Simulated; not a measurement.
# TiPt3 (111): surface energy and levels, part 2 of 2

This session takes TiPt3 and sets out to compute energy, relaxation and work function or band edges of the (111) face.

DFT PBEsol, scalar-relativistic, plane waves, PAW. Earlier steps stand in the parts before.

### Step 5. Relaxing the (111) slab

Input file input.yaml:

```yaml
crystal:
  lattice:
    - [5.5145189211, 0.0, 0.0]
    - [-2.7572594606, 4.7757134754, 0.0]
    - [0.0, 0.0, 26.2564646114]
  atoms:
    - { symbol: Ti, position: [0.6666666667, 0.3333333333, 0.2856439399] }
    - { symbol: Pt, position: [0.1666666667, 0.8333333333, 0.2856439399] }
    - { symbol: Pt, position: [0.1666666667, 0.3333333333, 0.2856439399] }
    - { symbol: Pt, position: [0.6666666667, 0.8333333333, 0.2856439399] }
    - { symbol: Ti, position: [0.3333333333, 0.6666666667, 0.371386364] }
    - { symbol: Pt, position: [0.8333333333, 0.1666666667, 0.371386364] }
    - { symbol: Pt, position: [0.8333333333, 0.6666666667, 0.371386364] }
    - { symbol: Pt, position: [0.3333333333, 0.1666666667, 0.371386364] }
    - { symbol: Ti, position: [0.0, 0.0, 0.457128788] }
    - { symbol: Pt, position: [0.5, 0.5, 0.457128788] }
    - { symbol: Pt, position: [0.5, 0.0, 0.457128788] }
    - { symbol: Pt, position: [0.0, 0.5, 0.457128788] }
    - { symbol: Ti, position: [0.6666666667, 0.3333333333, 0.542871212] }
    - { symbol: Pt, position: [0.1666666667, 0.8333333333, 0.542871212] }
    - { symbol: Pt, position: [0.1666666667, 0.3333333333, 0.542871212] }
    - { symbol: Pt, position: [0.6666666667, 0.8333333333, 0.542871212] }
    - { symbol: Ti, position: [0.3333333333, 0.6666666667, 0.628613636] }
    - { symbol: Pt, position: [0.8333333333, 0.1666666667, 0.628613636] }
    - { symbol: Pt, position: [0.8333333333, 0.6666666667, 0.628613636] }
    - { symbol: Pt, position: [0.3333333333, 0.1666666667, 0.628613636] }
    - { symbol: Ti, position: [0.0, 0.0, 0.7143560601] }
    - { symbol: Pt, position: [0.5, 0.5, 0.7143560601] }
    - { symbol: Pt, position: [0.5, 0.0, 0.7143560601] }
    - { symbol: Pt, position: [0.0, 0.5, 0.7143560601] }
basis:
  ecutwfc: 420
kpoints:
  mp_grid: { grid: [9, 9, 1] }
hamiltonian:
  xc: pbesol
scf:
  occupations: { method: gaussian, width: 0.1 }
output:
  forces: true
  eigenvalues: true
  write_density: true
  write_potential: true
  elf: true
  volumetric_format: npy
relax:
  adjacent_minimum: "off"
  f_tol: 0.02
  max_steps: 60
efield:
  axis: 3
  dipole_correction: true
```

On the command line:

```console
$ dft run input.yaml --threads 4 --pin off --max-ram 10240MiB --backend cpu --events-out ev --progress --plain --runs-dir out
```

Output:

```text
Warning: RAYON_NUM_THREADS=4 ignored (pool sized by the plan → 4); use --threads N
[... 7 set-up lines as earlier in the session ...]
Crystal: 24 atoms, lattice volume = 691.484 Å³
Basis set: ecut = 420 eV, 13521 PW (Γ), exchange–correlation on 80×80×360 points (8 copies of the dense FFT grid, shifted against one another)
Bands: 238, of which v1, the nominal top of the filled ones, is band 198 counted from 1 (197 counted from 0)
[... 1 set-up line as earlier in the session ...]
k-points: 12 of 81 (time reversal used)
[... 10 set-up lines as earlier in the session ...]
SCF iter   1: F=—  HF=-237766.602957 eV  |F-HF|=—  |Δ(HF+E_count)|=         —  Δρ=1.08e-2  dr2=6.14e0  ethr=1.77e-3  p=0.000 e·Å  D=2.62e-13 V/Å  ΔV_dip=-0.00 eV  dr2_dipole=1.24e-6  V_vac-E_F(+/−)=4.79/4.79 eV  ⟨swp⟩=7.2  Hψ=11028  notcnv=0  defer=15
efield: sawtooth ramp at fractional position 0.9500 (placed from the atoms, in the widest stretch of the axis that holds none; the zero of the levels goes with the place), width 0.1000; the density the first Hamiltonian is built on has a dipole p = 0.000 e·Å; the dipole correction subtracts the counter field D = 2.62e-13 V/Å, which shifts the + side's vacuum level by -0.00 eV against the − side's; the planar-averaged density in the ramp window peaks in size at 7.3e-5 e/Å³
preconditioner: auto → LDOS  [metal: Δε(μ)=0.049 eV  Ē_g=5.510 eV  σ=0.100 eV  W_gap=0.27  n_scr=176 (ndim 8)  ℏωp=20.2 eV  f_vac=0.443  D(μ)=9.42/eV (n_scr^D=54)  β→1.0]
SCF iter   2: F=—  HF=-237768.472309 eV  |F-HF|=—  |Δ(HF+E_count)|=    1.87e0  Δρ=5.58e-2  dr2=7.32e1  ethr=1.55e-3  p=0.000 e·Å  D=9.24e-5 V/Å  ΔV_dip=-0.00 eV  dr2_dipole=1.29e-4  V_vac-E_F(+/−)=5.61/5.61 eV  ⟨swp⟩=2.9  Hψ=4916  notcnv=0  defer=346  recentre
SCF iter   3: F=—  HF=-237766.482702 eV  |F-HF|=—  |Δ(HF+E_count)|=    1.99e0  Δρ=6.98e-3  dr2=2.90e0  ethr=1.55e-3  p=0.000 e·Å  D=7.31e-6 V/Å  ΔV_dip=-0.00 eV  dr2_dipole=1.61e-7  V_vac-E_F(+/−)=4.94/4.94 eV  ⟨swp⟩=3.0  Hψ=7196  notcnv=0  defer=87
SCF iter   4: F=—  HF=-237766.393691 eV  |F-HF|=—  |Δ(HF+E_count)|=   8.90e-2  Δρ=3.19e-3  dr2=2.21e-1  ethr=7.34e-4  p=-0.000 e·Å  D=-7.46e-5 V/Å  ΔV_dip=0.00 eV  dr2_dipole=3.35e-6  V_vac-E_F(+/−)=5.25/5.25 eV  ⟨swp⟩=2.8  Hψ=2915  notcnv=0  defer=211
SCF iter   5: F=—  HF=-237766.371804 eV  |F-HF|=—  |Δ(HF+E_count)|=   2.19e-2  Δρ=1.31e-3  dr2=3.51e-2  ethr=5.59e-5  p=-0.000 e·Å  D=-2.66e-6 V/Å  ΔV_dip=0.00 eV  dr2_dipole=5.48e-8  V_vac-E_F(+/−)=5.26/5.26 eV  ⟨swp⟩=2.1  Hψ=4124  notcnv=0  defer=239
SCF iter   6: F=—  HF=-237766.371070 eV  |F-HF|=—  |Δ(HF+E_count)|=   7.34e-4  Δρ=5.55e-4  dr2=7.68e-3  ethr=8.87e-6  p=-0.000 e·Å  D=-3.92e-6 V/Å  ΔV_dip=0.00 eV  dr2_dipole=2.79e-7  V_vac-E_F(+/−)=5.27/5.27 eV  ⟨swp⟩=1.9  Hψ=3482  notcnv=0  defer=243
SCF iter   7: F=—  HF=-237766.372016 eV  |F-HF|=—  |Δ(HF+E_count)|=   9.46e-4  Δρ=1.33e-4  dr2=4.87e-4  ethr=1.94e-6  p=-0.000 e·Å  D=-6.92e-6 V/Å  ΔV_dip=0.00 eV  dr2_dipole=4.08e-8  V_vac-E_F(+/−)=5.28/5.28 eV  ⟨swp⟩=1.8  Hψ=3709  notcnv=0  defer=279
SCF iter   8: F=—  HF=-237766.371983 eV  |F-HF|=—  |Δ(HF+E_count)|=   3.30e-5  Δρ=5.75e-5  dr2=3.37e-5  ethr=1.23e-7  p=-0.000 e·Å  D=-1.88e-6 V/Å  ΔV_dip=0.00 eV  dr2_dipole=3.30e-8  V_vac-E_F(+/−)=5.28/5.28 eV  ⟨swp⟩=2.1  Hψ=3827  notcnv=0  defer=281
SCF iter   9: F=—  HF=-237766.371987 eV  |F-HF|=—  |Δ(HF+E_count)|=   4.23e-6  Δρ=4.29e-5  dr2=2.68e-5  ethr=2.53e-9  p=0.000 e·Å  D=7.12e-7 V/Å  ΔV_dip=-0.00 eV  dr2_dipole=5.32e-8  V_vac-E_F(+/−)=5.28/5.28 eV  ⟨swp⟩=20.7  Hψ=30513  notcnv=0
iter 10 did not close the SCF: its close was put off until two iterations running show no level that it waits for move by more than its bar (scf_convergence_deferred on its scf_iter line)
SCF iter  10: F=-237766.371984 eV  HF=-237766.371987 eV  |F-HF|=3.05e-6  |Δ(HF+E_count)|=   1.13e-7  Δρ=1.53e-5  dr2=3.76e-6  ethr=2.53e-9  p=-0.000 e·Å  D=-3.16e-7 V/Å  ΔV_dip=0.00 eV  dr2_dipole=2.04e-9  V_vac-E_F(+/−)=5.28/5.28 eV  ⟨swp⟩=12.0  Hψ=24295  notcnv=0
SCF iter  11: F=-237766.371987 eV  HF=-237766.371987 eV  |F-HF|=6.64e-8  |Δ(HF+E_count)|=   6.61e-8  Δρ=5.02e-6  dr2=2.83e-7  ethr=9.50e-10  p=-0.000 e·Å  D=-3.18e-7 V/Å  ΔV_dip=0.00 eV  dr2_dipole=8.28e-13  V_vac-E_F(+/−)=5.28/5.28 eV  ⟨swp⟩=10.0  Hψ=21559  notcnv=0
SCF 1 converged in 11 iterations: F = -237766.371987 eV  dr2 = 2.83e-7
relax step   1: F+E_penalty+E_count = -237766.37198673 eV  Δ(F+E_penalty+E_count) = +0.000e0 eV  max|allowed force component| = 1.439e0 eV/Å  Δτ_max = 0.0000 Å  (11 SCF iters, dr2 threshold 1.00e-5 eV, accepted)
[... 13 lines left out ...]
relax step   2: F+E_penalty+E_count = -237766.69970712 eV  Δ(F+E_penalty+E_count) = -3.277e-1 eV  max|allowed force component| = 7.901e-1 eV/Å  Δτ_max = 0.1562 Å  (7 SCF iters, dr2 threshold 1.00e-4 eV, accepted)
[... 12 lines left out ...]
relax step   3: F+E_penalty+E_count = -237766.82993091 eV  Δ(F+E_penalty+E_count) = -1.302e-1 eV  max|allowed force component| = 9.458e-2 eV/Å  Δτ_max = 0.0645 Å  (8 SCF iters, dr2 threshold 3.90e-5 eV, accepted)
[... 11 lines left out ...]
relax step   4: F+E_penalty+E_count = -237766.83560425 eV  Δ(F+E_penalty+E_count) = -5.673e-3 eV  max|allowed force component| = 4.481e-2 eV/Å  Δτ_max = 0.0177 Å  (8 SCF iters, dr2 threshold 5.59e-7 eV, accepted)
[... 10 lines left out ...]
relax step   5: F+E_penalty+E_count = -237766.83607428 eV  Δ(F+E_penalty+E_count) = -4.700e-4 eV  max|allowed force component| = 6.334e-3 eV/Å  Δτ_max = 0.0083 Å  (7 SCF iters, accepted)
WARN: The output density's exchange-correlation potential varies sharply where the density is thin. Do not read a vacuum level from v_tot or v_xc, or from such a field of the output density. On a cell that repeats whose density bears no net charge and no dipole along the vacuum's axis use v_es (v_loc + v_h of the components); under efield.dipole_correction with no amplitude use v_es + v_field, which holds any external_charges[].barrier, or the levels of the report's work_function block, which leave it out; under a non-zero efield.amplitude the vacuum is tilted and has no level; on a cell that repeats and bears such a dipole with no correction it is tilted too, and efield.dipole_correction with no amplitude gives each side of its ramp a level where efield: is served; in a cell that repeats whose density bears a net charge (total_charge, or a fill off its count) it is curved and has none; of a slab under crystal.periodic whose density bears no net charge use v_es, which has a level on each side, short of where the two are joined; of another it falls or rises all the way out and has none; of a slab beside external_charges read slab_vacuum_level instead, which it has where they leave it neutral. The grid or the basis barely resolves most such structure, and the values can differ between equally converged runs; as a rule a tighter scf.convergence.dr2_threshold does not remove it. Where the density itself ripples (under the LDA too) a higher basis.ecutwfc lessens it. The files hold the spikes' plane waves up to the density's cutoff. Files: v_tot_of_output_density and the like, and their columns of v_z.tsv (output.write_potential); v_xc_of_output_density and the like, and their columns of v_comp_z.tsv (output.write_potential_components). Measured: with its Gaussian average of σ = 0.25 Å subtracted twice, the exchange-correlation potential is over 0.1 eV at 25 of the grid points where the equally averaged density (valence and model cores) is under 1e-3 e/Å³, and 0.222 eV at the most among them, at an averaged density of 1.9e-8 e/Å³. The input density's (outcome.potential() and, of a run that writes arrays, v_tot and v_xc) is over 0.1 eV, so measured, at 94 points of its own thin density, 0.140 eV at the most. See output.write_potential in the manual, Limitations
SCF converged after 7 iterations
Free energy (F): -237766.836074 eV
Harris-Foulkes:  -237766.836074 eV  (|F-HF|=3.89e-8)
Internal energy: -237766.793299 eV  (E = F + TS)
E sigma→0 (E₀):  -237766.814687 eV
Entropy (-TS):   -0.042775 eV (-1.782 meV/atom)
Fermi energy:    8.776570 eV
Dipole field:    D = 0.000000 V/Å  (p = 0.000001 e·Å, saw-weighted, corrected)
Work function:   Φ+ = 5.3230 eV   Φ− = 5.3230 eV
Levels:          The Fermi level and band energies are counted from a zero that moves with the ramp; work functions are not
--- Per-component energies (eV) ---
  E_band       = -8449.788438
  E_kinetic    = 13121.110816
  E_local      = -600266.498799  (includes V_loc(G=0)·N_el)
  E_nonlocal   = 3685.016554
  E_hartree    = 293726.936508
  E_xc         = -5276.965542
  E_vxc        = -6186.121948  (∫ρ·V_xc dr)
  E_paw        = -173822.469730  (= ΣΔE_a)
  E_vpaw       = -6257.118054  (= ΣTr[D̂ρ^β])
  E_aug_tail   = 0.003939  (compensation charges beyond the density's cutoff)
  E_efield     = 0.000000  (sawtooth field / dipole correction)
  E_vefield    = 0.000000  (∫n·V_field dr)
  E_ewald      = 231060.070987
  E_core_change = 6.001967  (= ΣΔE_core)
  E_smearing   = -0.042775  (= −TS)
  E_closure    = -0.000000  (closes the sum)
  Σ components = -237766.836074   (vs F -237766.836074, Δ=0.00e0)
--- Forces (eV/Å), atoms counted from 1 ---
  atom   1  Ti    -0.00000000     0.00000000     0.00294569
  atom   2  Pt    -0.00005174     0.00002987    -0.00270262
  atom   3  Pt     0.00000000    -0.00005974    -0.00270262
  atom   4  Pt     0.00005174     0.00002987    -0.00270262
  atom   5  Ti    -0.00000000     0.00000000     0.00633203
  atom   6  Pt    -0.00183663     0.00106038     0.00070297
  atom   7  Pt     0.00000000    -0.00212076     0.00070297
  atom   8  Pt     0.00183663     0.00106038     0.00070297
  atom   9  Ti    -0.00000000     0.00000000     0.00292717
  atom  10  Pt    -0.00293115     0.00169230    -0.00469451
  atom  11  Pt     0.00000000    -0.00338461    -0.00469451
  atom  12  Pt     0.00293115     0.00169230    -0.00469451
  atom  13  Ti     0.00000000     0.00000000    -0.00292114
  atom  14  Pt     0.00292847    -0.00169075     0.00468987
  atom  15  Pt    -0.00000000     0.00338150     0.00468987
  atom  16  Pt    -0.00292847    -0.00169075     0.00468987
  atom  17  Ti     0.00000000    -0.00000000    -0.00633387
  atom  18  Pt     0.00183592    -0.00105997    -0.00070083
  atom  19  Pt    -0.00000000     0.00211994    -0.00070083
  atom  20  Pt    -0.00183592    -0.00105997    -0.00070083
  atom  21  Ti    -0.00000000    -0.00000000    -0.00295104
  atom  22  Pt     0.00005413    -0.00003125     0.00270620
  atom  23  Pt    -0.00000000     0.00006251     0.00270620
  atom  24  Pt    -0.00005413    -0.00003125     0.00270620
  max |Σ_I F_I| component: 2.09e-6 eV/Å
--- Band table (eV; the first three rows and the last of 12) ---
  k-point 0: bands = ["-90.0700", "-90.0574", "-90.0480", "-90.0480", "-90.0416", "-90.0416", "-90.0236", "-90.0232", "-90.0060", "-90.0060", "-90.0060", "-90.0060", "-89.5675", "-89.5675", "-89.5486", "-89.5486", "-89.5486", "-89.5486", "-48.8624", "-48.8608", "-48.7773", "-48.7773", "-48.7593", "-48.7593", "-44.4892", "-44.4446", "-44.4302", "-44.4153", "-44.3908", "-44.3908", "-44.3765", "-44.3765", "-44.3634", "-44.3160", "-44.3160", "-44.3040", "-44.3040", "-44.2883", "-44.2248", "-44.2248", "-44.2154", "-44.2154", "-44.2076", "-44.1746", "-44.1626", "-44.1626", "-44.1555", "-44.1059", "-44.1059", "-44.0984", "-44.0932", "-44.0880", "-44.0863", "-44.0863", "-44.0836", "-44.0836", "-44.0618", "-44.0618", "-44.0612", "-44.0612", "-43.9842", "-43.9836", "-43.8770", "-43.8770", "-43.8769", "-43.8769", "-43.7125", "-43.7125", "-43.6490", "-43.6490", "-43.6490", "-43.6490", "-43.6274", "-43.6272", "-43.5824", "-43.5824", "-43.5823", "-43.5823", "-25.2116", "-25.2101", "-25.2058", "-25.2058", "-25.2022", "-25.1983", "-25.1983", "-25.1974", "-25.1497", "-25.1497", "-25.1496", "-25.1496", "-25.0660", "-25.0658", "-25.0272", "-25.0272", "-25.0272", "-25.0272", "-0.9644", "-0.2334", "0.6826", "1.3936", "1.6818", "1.7001", "1.7679", "1.7679", "1.7686", "2.1379", "2.1379", "2.1627", "2.2728", "2.3749", "2.3749", "2.4052", "2.4469", "2.4469", "2.4722", "2.4722", "2.5372", "2.7486", "2.9141", "2.9733", "2.9733", "2.9780", "2.9780", "3.1039", "3.1514", "3.1514", "3.4461", "3.8386", "3.8386", "4.2301", "4.4528", "4.4528", "4.5859", "4.5859", "4.7116", "4.7116", "4.7223", "4.7888", "4.8922", "4.9911", "5.2735", "5.3585", "5.3679", "5.3679", "5.4519", "5.5018", "5.5018", "5.5061", "5.5061", "5.5547", "5.6629", "5.6629", "5.7138", "5.7138", "5.8541", "5.8541", "6.0024", "6.0024", "6.1429", "6.1429", "6.1917", "6.2017", "6.2017", "6.2769", "6.2769", "6.4827", "6.7614", "6.7614", "6.8720", "6.8720", "7.1472", "7.1533", "7.1533", "7.3862", "7.3862", "7.4108", "7.4108", "7.4578", "7.4578", "7.6162", "7.8745", "7.9734", "8.0886", "8.2214", "8.2214", "8.2654", "8.4528", "8.6085", "8.6414", "8.6414", "8.6866", "8.7903", "8.8725", "8.9502", "9.0287", "9.1256", "9.1256", "9.2065", "9.2292", "9.3360", "9.3360", "9.5000", "9.6461", "9.6637", "9.6637", "9.8709", "9.8709", "9.8709", "9.8709", "10.1460", "10.1460", "10.2145", "10.2145", "10.2577", "10.2577", "10.3167", "10.3167", "10.3188", "10.3188", "10.5329", "10.5329", "10.5779", "10.5779", "10.7009", "11.0460", "11.0460", "11.1392", "11.1769", "11.1769", "11.5212", "11.5212", "11.5964", "11.8784", "11.8784", "12.1340", "12.1712", "12.1712", "12.2939"]
[... 3 lines left out ...]
--- Relaxed structure (5 steps of the walk, 5 accepted, 0 SCFs on fresh bases) ---
  F+E_penalty+E_count = -237766.83607428 eV   max|allowed force component| = 6.334e-3 eV/Å
  atoms:
    - { symbol: Ti, position: [0.6666666666666669, 0.3333333333333334, 0.2902064889818011] }
    - { symbol: Pt, position: [0.16995942154858457, 0.8300405784514155, 0.2855943747567774] }
    - { symbol: Pt, position: [0.1699594215485846, 0.33991884309716913, 0.2855943747567774] }
    - { symbol: Pt, position: [0.6600811569028311, 0.8300405784514157, 0.2855943747567774] }
    - { symbol: Ti, position: [0.3333333333333334, 0.6666666666666669, 0.36388651812140643] }
    - { symbol: Pt, position: [0.8339869061138268, 0.16601309388617344, 0.3721962212457175] }
    - { symbol: Pt, position: [0.8339869061138268, 0.6679738122276534, 0.3721962212457175] }
    - { symbol: Pt, position: [0.3320261877723468, 0.16601309388617347, 0.3721962212457175] }
    - { symbol: Ti, position: [-7.828675427662556e-19, 4.4931858054617105e-20, 0.4590722960437607] }
    - { symbol: Pt, position: [0.5001139974660995, 0.49988600253390075, 0.4574264459938934] }
    - { symbol: Pt, position: [0.5001139974660994, 0.00022799493219885633, 0.4574264459938934] }
    - { symbol: Pt, position: [-0.00022799493219879952, 0.49988600253390075, 0.4574264459938934] }
    - { symbol: Ti, position: [0.6666666666666669, 0.3333333333333334, 0.5409276969261771] }
    - { symbol: Pt, position: [0.16655266157444099, 0.8334473384255593, 0.5425735498693338] }
    - { symbol: Pt, position: [0.16655266157444093, 0.33310532314888186, 0.5425735498693338] }
    - { symbol: Pt, position: [0.6668946768511184, 0.8334473384255592, 0.5425735498693338] }
    - { symbol: Ti, position: [0.3333333333333334, 0.6666666666666669, 0.6361134845196988] }
    - { symbol: Pt, position: [0.8326797829903662, 0.16732021700963398, 0.6278037861290958] }
    - { symbol: Pt, position: [0.8326797829903663, 0.6653595659807323, 0.6278037861290958] }
    - { symbol: Pt, position: [0.3346404340192679, 0.16732021700963395, 0.6278037861290958] }
    - { symbol: Ti, position: [1.5099247220530288e-18, 4.4931858047686737e-20, 0.7097935222924638] }
    - { symbol: Pt, position: [0.4967072406228027, 0.5032927593771975, 0.7144056197100799] }
    - { symbol: Pt, position: [0.4967072406228027, -0.006585518754394717, 0.7144056197100799] }
    - { symbol: Pt, position: [0.006585518754394781, 0.5032927593771974, 0.7144056197100799] }
```

Run time: 16 min. Hardware: 4 threads of AMD EPYC (Zen 3), shared host; peak memory 3.9 GiB.

The steps of the relaxation:

```
step  energy from step 1 (eV/cell)  largest force component (eV/Å)
   1                        0.0000                          1.4391
   2                       -0.3277                          0.7901
   3                       -0.4579                          0.0946
   4                       -0.4636                          0.0448
   5                       -0.4641                          0.0063
```

Step 1 is the start.

This gives work function 5.32 eV.

Plane-averaged electrostatic potential energy of an electron across the slab, counted from the Fermi level:

(z (Å), V (eV)): (1.75, 5.32), (2.33, 5.32), (2.63, 5.32), (3.21, 5.32), (3.50, 5.32), (4.08, 5.32), (4.67, 5.29), (4.96, 5.25), (5.54, 4.98), (5.83, 4.57), (6.42, 1.62), (7.00, -12.75), (7.29, -20.19), (7.88, -17.35), (8.17, -8.89), (8.75, -2.11), (9.04, -7.89), (9.63, -21.85), (10.21, -14.55), (10.50, -5.67), (11.09, -2.07), (11.38, -9.39), (11.96, -22.45), (12.54, -13.01), (12.84, -4.50), (13.42, -4.50), (13.71, -13.01), (14.30, -22.45), (14.88, -9.39), (15.17, -2.07), (15.75, -5.67), (16.05, -14.55), (16.63, -21.85), (17.21, -7.89), (17.50, -2.11), (18.09, -8.89), (18.38, -17.35), (18.96, -20.19), (19.25, -12.75), (19.84, 1.62), (20.42, 4.57), (20.71, 4.98), (21.30, 5.25), (21.59, 5.29), (22.17, 5.32), (22.76, 5.32), (23.05, 5.32), (23.63, 5.32), (23.92, 5.32), (24.51, 5.32)

Density in a lattice plane of the grid's cell (edges 5.51 and 26.26 Å, at 0.000 of the third edge), which holds Ti and Pt.

Values in e/Å³, 12 rows by 6 columns:
```
0.00 0.00 0.00 0.00 0.00 0.00
0.00 0.00 0.00 0.00 0.00 0.00
0.17 0.09 0.25 1.05 0.25 0.09
0.29 0.31 0.33 0.41 0.33 0.31
0.14 0.32 0.33 0.15 0.33 0.32
0.31 0.28 0.34 0.55 0.34 0.28
0.28 0.25 0.34 0.61 0.34 0.25
0.14 0.31 0.33 0.17 0.33 0.31
0.10 0.21 0.25 0.12 0.25 0.21
0.00 0.00 0.00 0.00 0.00 0.00
0.00 0.00 0.00 0.00 0.00 0.00
0.00 0.00 0.00 0.00 0.00 0.00
```
Columns run along the first of these edges and rows up along the second, over one cell in 6 and 12 even steps from the bottom left corner. Atoms in the plane (fractional): Ti at (1.00, 0.46), Pt at (0.50, 0.46), Ti at (0.00, 0.71), Pt at (0.50, 0.71).

ELF in the same plane.

Ten even steps from ' ' (0.00) to '@' (0.68):
```
            
            
            
    ......  
..::++++++::
--::++@@++::
============
::--==--==--
--++++==++++
..==========
::::++@@++::
============
::--==--==--
--==++==++==
----++++++--
    ......  
            
            
            
            
```
Columns run along the first of these edges and rows up along the second, over one cell in 6 and 20 even steps from the bottom left corner. Atoms in the plane (fractional): Ti at (1.00, 0.46), Pt at (0.50, 0.46), Ti at (0.00, 0.71), Pt at (0.50, 0.71).

Both are smooth fields of the valence electrons: close to the nuclei they are not physical.

### Step 6. Surface energy and levels of (111)

The surface energy is (E_slab − N·E_bulk) / 2A, with N = 24 atoms and A = 26.34 Å².

|  | as cut | relaxed |
| --- | --- | --- |
| surface energy, mean of both faces | 2.13 J/m² | 1.99 J/m² |
| work function | 5.28 eV | 5.32 eV |
| dipole along +c (e·Å/cell) | 0.000 | 0.000 |

Spacings of the planes, from the bottom up:

```csv
plane,atoms,"spacing to the next, as cut (Å)",relaxed (Å),change (%),rumpling (Å)
1,TiPt3,2.251,2.189,-2.8,0.121
2,TiPt3,2.251,2.303,+2.3,0.218
3,TiPt3,2.251,2.214,-1.7,0.043
4,TiPt3,2.251,2.303,+2.3,0.043
5,TiPt3,2.251,2.189,-2.8,0.218
6,TiPt3,,,,0.121
```

### Step 7. What came out

The summary covers parts 1 to 2.

| quantity | value |
| --- | --- |
| surface energy, (111), cut with TiPt3 on top | 1.99 J/m² |
| work function, (111), cut with TiPt3 on top | 5.32 eV |

What this shows: On (111) the top spacing contracts by 2.8 %, and relaxation gains 0.142 J/m² a face. The top plane rumples by 0.12 Å. Spin-orbit coupling is left out for Pt.
